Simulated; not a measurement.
# NaCNO: single points about a listed cell

A set of self-consistent runs on NaCNO under moves of single atoms, random distortions, further strains and shifts, distortions that keep the symmetry, other functionals, to map its energy surface near the listed cell.

Computed with an electronic-structure code (DFT PBEsol, scalar-relativistic, plane waves, PAW, unless a step's input says otherwise).

### 1 Starting point

The structure is monoclinic, space group Cm (No. 8). The conventional cell has a = 8.790 Å, b = 9.489 Å, c = 6.016 Å, α = 90.00°, β = 132.93°, γ = 90.00°. Na (site symmetry m) has 1 O at 2.19 Å and 1 N at 2.24 Å as nearest neighbours. C (site symmetry m) has 1 N at 1.20 Å and 1 O at 1.23 Å as nearest neighbours. N (site symmetry m) has 1 C at 1.20 Å as nearest neighbours. O (site symmetry m) has 1 C at 1.23 Å as nearest neighbours.

As a file:

```cif
data_structure
_symmetry_space_group_name_H-M 'Cm'
_symmetry_Int_Tables_number 8
_cell_length_a 8.7904
_cell_length_b 9.4885
_cell_length_c 6.0156
_cell_angle_alpha 90.000
_cell_angle_beta 132.925
_cell_angle_gamma 90.000
_cell_volume 367.40
loop_
_atom_site_label
_atom_site_type_symbol
_atom_site_symmetry_multiplicity
_atom_site_Wyckoff_symbol
_atom_site_fract_x
_atom_site_fract_y
_atom_site_fract_z
_atom_site_occupancy
Na1 Na 2 a 0.04895 0.00000 0.57029 1
C1 C 2 a 0.98954 0.00000 0.99088 1
N1 N 2 a 0.87468 0.00000 0.72001 1
O1 O 2 a 0.10682 0.00000 0.26882 1
```

The structure comes from the Materials Project (structure only).

### 2 A distortion of lower symmetry

What differs from the listed cell: strain xx, yy, zz, yz, xz, xy = -5.9, -5.2, +0.8, +0.9, -6.0, +0.9 %; atoms moved by 0.03 Å root mean square, at most 0.05 Å.

Input file input.yaml:

```yaml
crystal:
  lattice:
    - [4.0948003741, -4.4584255737, -0.3040866873]
    - [4.1784893519, 4.535957173, -0.2233391588]
    - [-4.1201193047, 0.0013512279, 4.6845047975]
  atoms:
    - { symbol: Na, position: [0.9545736816, 0.9541436895, 0.433841255] }
    - { symbol: C, position: [0.0137491516, 0.0119153617, 0.0093921559] }
    - { symbol: "N", position: [0.1161801628, 0.1214222725, 0.2736745258] }
    - { symbol: O, position: [0.895498004, 0.8925196763, 0.7330930634] }
basis:
  ecutwfc: 420
kpoints:
  mp_grid: { grid: [4, 4, 6] }
hamiltonian:
  xc: pbesol
scf:
  occupations: { method: gaussian, width: 0.02 }
output:
  forces: true
  stress: true
  eigenvalues: true
```

The run is started by

```bash
$ dft run input.yaml --threads 1 --pin off --max-ram 1331MiB --backend cpu --events-out ev --progress --plain --runs-dir out
```

Log (excerpt; [...] marks lines left out):

```text
Warning: RAYON_NUM_THREADS=1 ignored (pool sized by the plan → 1); use --threads N
[...]
Pseudopotentials: kind: paw
Pseudopotential: Na, paw, valence charge 9, recommended cutoff 420 eV (normal), Na.paw
Pseudopotential: C, paw, valence charge 4, recommended cutoff 420 eV (normal), C.paw
Pseudopotential: N, paw, valence charge 5, recommended cutoff 420 eV (normal), N.paw
Pseudopotential: O, paw, valence charge 6, recommended cutoff 420 eV (normal), O.paw
Functional definition: PBEsol
[...]
Crystal: 4 atoms, lattice volume = 164.493 Å³
Basis set: ecut = 420 eV, 3225 PW (Γ), exchange–correlation on 90×90×90 points (8 copies of the dense FFT grid, shifted against one another)
Bands: 16, of which v1, the nominal top of the filled ones, is band 12 counted from 1 (11 counted from 0)
Symmetry: 1 space group operations
Space group: P1 (ITA 1), of the structure as read, at distance tolerance 5.5e-5 Å
k-points: 52 of 96 (time reversal used)
[...]
SCF iter   1: F=—  HF=-2662.060279 eV  |F-HF|=—  |Δ(HF+E_count)|=         —  Δρ=4.96e-3  dr2=4.63e-2  ethr=1.77e-3  ⟨swp⟩=6.0  Hψ=4556  notcnv=0
[...]
SCF iter   7: F=-2662.059878 eV  HF=-2662.059878 eV  |F-HF|=6.46e-8  |Δ(HF+E_count)|=   1.14e-6  Δρ=1.03e-5  dr2=7.89e-8  ethr=4.17e-10  ⟨swp⟩=3.8  Hψ=3923  notcnv=0
[...]
SCF converged after 7 iterations
Free energy (F): -2662.059878 eV
[...]
E sigma→0 (E₀):  -2662.059878 eV
Fermi energy:    -1.435674 eV
[...]
--- Forces (eV/Å), atoms counted from 1 ---
  atom   1  Na    -0.28741686    -0.00184888     0.26399949
  atom   2  C     -0.33292996     0.15152910    -0.71060986
  atom   3  N      0.32454961    -0.10647169    -0.95879458
  atom   4  O      0.29573059    -0.04322285     1.40529498
[...]
--- Stress (GPa, compression-positive) ---
       -0.256181       0.008232       0.405817
        0.008231      -0.246990      -0.054466
        0.405817      -0.054467      -3.017092
  P = ⅓ Tr σ = -1.1734 GPa (-11.734 kbar)
--- Band table (eV; the first three rows and the last of 52) ---
  k-point 0: bands = ["-53.4054", "-25.5343", "-25.5291", "-25.4286", "-23.1997", "-18.6208", "-9.4128", "-7.2659", "-7.1620", "-6.0548", "-3.6180", "-3.4448", "0.5105", "3.7958", "3.9642", "5.5489"]
[...]
```

Wall time 7.3 s (1 thread of an x86-64 CPU, shared host); peak memory 0.51 GiB.

### 3 Functional and cell changed: r2SCAN

What differs from the listed cell: strain xx, yy, zz, yz, xz, xy = +3.2, +3.2, +3.2, +0.0, +0.0, +0.0 %.

Input file input.yaml:

```yaml
crystal:
  lattice:
    - [4.5378840754, -4.8982722227, 0.0]
    - [4.5378840754, 4.8982722227, 0.0]
    - [-4.2298283816, 0.0, 4.547846658]
  atoms:
    - { symbol: Na, position: [0.951045, 0.951045, 0.429714] }
    - { symbol: C, position: [0.010463, 0.010463, 0.009122] }
    - { symbol: "N", position: [0.125318, 0.125318, 0.279988] }
    - { symbol: O, position: [0.893175, 0.893175, 0.731177] }
basis:
  ecutwfc: 500
kpoints:
  mp_grid: { grid: [4, 4, 6] }
hamiltonian:
  xc: r2scan
scf:
  occupations: { method: gaussian, width: 0.02 }
output:
  forces: true
  stress: true
  eigenvalues: true
  populations: true
```

The run is started by

```bash
$ dft run input.yaml --threads 1 --pin off --max-ram 1331MiB --backend cpu --events-out ev --progress --plain --runs-dir out
```

Log (excerpt; [...] marks lines left out):

```text
Warning: RAYON_NUM_THREADS=1 ignored (pool sized by the plan → 1); use --threads N
[...]
[... 1 set-up line as earlier in the session ...]
Pseudopotential: Na, paw, valence charge 9, recommended cutoff 500 eV (meta_gga), Na.paw
Pseudopotential: C, paw, valence charge 4, recommended cutoff 500 eV (meta_gga), C.paw
Pseudopotential: N, paw, valence charge 5, recommended cutoff 500 eV (meta_gga), N.paw
Pseudopotential: O, paw, valence charge 6, recommended cutoff 500 eV (meta_gga), O.paw
Functional definition: r2SCAN
[...]
Crystal: 4 atoms, lattice volume = 202.177 Å³
Basis set: ecut = 500 eV, 5103 PW (Γ), exchange–correlation on 200×200×192 points (64 copies of the dense FFT grid, shifted against one another)
Bands: 16, of which v1, the nominal top of the filled ones, is band 12 counted from 1 (11 counted from 0)
Symmetry: 2 space group operations
[...]
Free energy (F): -2693.740144 eV
[...]
E sigma→0 (E₀):  -2693.740144 eV
Fermi energy:    -1.779644 eV
[...]
--- Forces (eV/Å), atoms counted from 1 ---
  atom   1  Na     0.03963642     0.00000000     0.15305510
  atom   2  C     -0.10069404     0.00000000     0.83482317
  atom   3  N      0.01786137    -0.00000000    -4.32446086
  atom   4  O      0.04329842     0.00000000     3.33659580
[...]
--- Stress (GPa, compression-positive) ---
       -0.952879       0.000000       0.908098
        0.000000      -0.136485      -0.000000
        0.908093      -0.000000      -7.999765
  P = ⅓ Tr σ = -3.0297 GPa (-30.297 kbar)
--- Band table (eV; the first three rows and the last of 34) ---
  k-point 0: bands = ["-56.9136", "-27.3695", "-27.3686", "-27.2319", "-24.8191", "-20.0144", "-10.5106", "-7.9263", "-7.7895", "-6.9597", "-4.3336", "-4.0978", "0.5057", "3.3926", "3.4412", "4.8686"]
[...]
--- Löwdin populations: 4 sites ---
  site symbol       q [e]
     0     Na      8.1136
     1      C      3.5830
     2      N      5.5700
     3      O      6.5443
  spilling = 0.007879 (of n_electrons = 24.000000)
```

Run time: 21 s. Hardware: 1 thread of an x86-64 CPU, shared host; peak memory 0.96 GiB.

By site:

```tsv
atom	Löwdin electrons
Na1	8.11
C2	3.58
N3	5.57
O4	6.54
```

The Löwdin counts miss 0.19 of the 24 electrons, which the atomic orbitals do not span, so they are no charges.

### 4 A change within the space group

The change: strain xx, yy, zz, yz, xz, xy = -3.4, -2.8, +5.9, +0.0, -1.0, +0.0 %; atoms moved by 0.03 Å root mean square, at most 0.04 Å.

Input file input.yaml:

```yaml
crystal:
  lattice:
    - [4.2461296782, -4.6134260647, -0.0436444888]
    - [4.2461296782, 4.6134260647, -0.0436444888]
    - [-4.0016201308, 0.0, 4.7065346535]
  atoms:
    - { symbol: Na, position: [0.9530729684, 0.9530729684, 0.4276887917] }
    - { symbol: C, position: [0.0065181998, 0.0065181998, 0.007607632] }
    - { symbol: "N", position: [0.1216929368, 0.1216929368, 0.2759212032] }
    - { symbol: O, position: [0.898716895, 0.898716895, 0.7387833731] }
basis:
  ecutwfc: 420
kpoints:
  mp_grid: { grid: [4, 4, 6] }
hamiltonian:
  xc: pbesol
scf:
  occupations: { method: gaussian, width: 0.02 }
output:
  forces: true
  stress: true
  eigenvalues: true
```

The run is started by

```bash
$ dft run input.yaml --threads 1 --pin off --max-ram 1331MiB --backend cpu --events-out ev --progress --plain --runs-dir out
```

Log (excerpt; [...] marks lines left out):

```text
Warning: RAYON_NUM_THREADS=1 ignored (pool sized by the plan → 1); use --threads N
[...]
[... 6 set-up lines as earlier in the session ...]
[...]
Crystal: 4 atoms, lattice volume = 182.783 Å³
Basis set: ecut = 420 eV, 3585 PW (Γ), exchange–correlation on 90×90×90 points (8 copies of the dense FFT grid, shifted against one another)
Bands: 16, of which v1, the nominal top of the filled ones, is band 12 counted from 1 (11 counted from 0)
[... 1 set-up line as earlier in the session ...]
Space group: Cm (ITA 8), of the structure as read, at distance tolerance 5.7e-5 Å
[...]
SCF iter   7: F=-2661.803904 eV  HF=-2661.803904 eV  |F-HF|=1.74e-7  |Δ(HF+E_count)|=   1.61e-6  Δρ=9.96e-6  dr2=8.31e-8  ethr=4.17e-10  ⟨swp⟩=4.5  Hψ=2798  notcnv=0
[...]
SCF converged after 7 iterations
Free energy (F): -2661.803904 eV
[...]
E sigma→0 (E₀):  -2661.803904 eV
Fermi energy:    -1.687817 eV
[...]
--- Forces (eV/Å), atoms counted from 1 ---
  atom   1  Na    -0.43459114     0.00000000     0.34643741
  atom   2  C      0.31737877    -0.00000000     1.59431380
  atom   3  N      0.39244577    -0.00000000    -5.04941689
  atom   4  O     -0.27535495     0.00000000     3.10860381
[...]
--- Stress (GPa, compression-positive) ---
        0.030875       0.000000       0.746228
        0.000000      -0.196353      -0.000000
        0.746225      -0.000000      -9.038907
  P = ⅓ Tr σ = -3.0681 GPa (-30.681 kbar)
--- Band table (eV; the first three rows and the last of 34) ---
  k-point 0: bands = ["-53.6703", "-25.7957", "-25.7924", "-25.7031", "-23.2851", "-18.4738", "-9.8256", "-7.3736", "-7.2617", "-6.4049", "-3.9168", "-3.6876", "0.2683", "3.0923", "3.0943", "4.8263"]
[...]
```

It took 6.4 s on 1 thread of an x86-64 CPU, shared host; peak memory 0.48 GiB.

(Part 1 of 2 ends here.)
